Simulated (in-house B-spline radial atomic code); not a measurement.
# Ce: ionisation energy by several methods

How far do functionals differ on the ionisation energy of Ce? Each run solves Ce and then the next ion ([Xe] 4f1 5d2).

Program: in-house B-spline radial atomic code version 1. Level of theory: Dirac-Coulomb, several functionals; spherical all-electron atom at the radial basis limit. These are calculated values, not measurements, unless marked.

## (1) The system

| Property | Result |
| --- | --- |
| element | cerium (Z = 58) |
| charge | 0 |
| electrons | 58 |
| configuration | [Xe] 4f1 5d1 6s2 |
| nucleus | Fermi, rms radius 4.877 fm |

Outer shells as boxes (Hund's rule):

[Xe] 4f1 5d1 6s2
```
[Xe] core
4f [↑ ][  ][  ][  ][  ][  ][  ]
5d [↑ ][  ][  ][  ][  ]
6s [↑↓]
```

The boxes only draw the filling; these runs are spin-restricted and spherical.

## (2) exchange-only LDA

The run's settings:

```ini
Z = 58
electrons = 58.0
configuration = [Xe] 4f1 5d1 6s2
hamiltonian = dirac
method = lda,
spin_polarised = False
nucleus = fermi
rms_radius = 4.8771
mass_number = 140
atomic_mass = 139.905448433
speed_of_light = 137.035999084
```

## (3) AM05

Changes to the settings of step 2:

```diff
@@ -4,3 +4,3 @@
 hamiltonian = dirac
-method = lda,
+method = am05
 spin_polarised = False
```

## (4) RPBE

Changes to the settings of step 3:

```diff
@@ -4,3 +4,3 @@
 hamiltonian = dirac
-method = am05
+method = rpbe,pbe
 spin_polarised = False
```

## (5) LDA (VWN5)

Changes to the settings of step 4:

```diff
@@ -4,3 +4,3 @@
 hamiltonian = dirac
-method = rpbe,pbe
+method = lda,vwn
 spin_polarised = False
```

## (6) BLYP

Changes to the settings of step 5:

```diff
@@ -4,3 +4,3 @@
 hamiltonian = dirac
-method = lda,vwn
+method = b88,lyp
 spin_polarised = False
```

## (7) relativistic LDA

Changes to the settings of step 6:

```diff
@@ -4,3 +4,3 @@
 hamiltonian = dirac
-method = b88,lyp
+method = lda_x_rel,vwn
 spin_polarised = False
```

Before running: The tabulated ionisation energy is 5.5386 ± 0.0004 eV (measured; NIST Atomic Spectra Database). What does each method give, and which comes nearest?

The runs gave:

| method | rung | total energy (hartree) | ΔSCF (eV) | −ε highest (eV) | ΔSCF less tabulated (eV) |
| --- | --- | --- | --- | --- | --- |
| exchange-only LDA | LDA | -8852.5804 | 5.901 | 2.130 (5d5/2) | +0.362 |
| LDA (VWN5) | LDA | -8858.2102 | 6.501 | 3.099 (5d5/2) | +0.962 |
| relativistic LDA | LDA | -8844.4710 | 6.461 | 3.118 (5d5/2) | +0.923 |
| AM05 | GGA | -8858.4448 | 6.183 | 2.943 (5d5/2) | +0.644 |
| RPBE | GGA | -8865.1361 | 6.104 | 2.944 (5d5/2) | +0.565 |
| BLYP | GGA | -8865.5116 | 6.293 | 2.791 (5d5/2) | +0.755 |

What this shows: Tables give 5.5386 ± 0.0004 eV (measured; NIST Atomic Spectra Database) for the ionisation energy. exchange-only LDA misses by +0.362 eV, the least, and LDA (VWN5) by +0.962 eV (17 %), the most. Open shells are averaged (over orientations, and over spins where the run is restricted), while tables refer to the lowest levels. ΔSCF removes a 6s electron, which is never the highest level here, so the two columns refer to different electrons.

**Sources of the measured values.**

From NIST Atomic Spectra Database: ionisation energy of Ce 5.5386 eV.

Timing: 6 timed runs behind this took 4.1 to 4.6 s of wall time each (median 4.2 s), on one thread (processor not recorded).
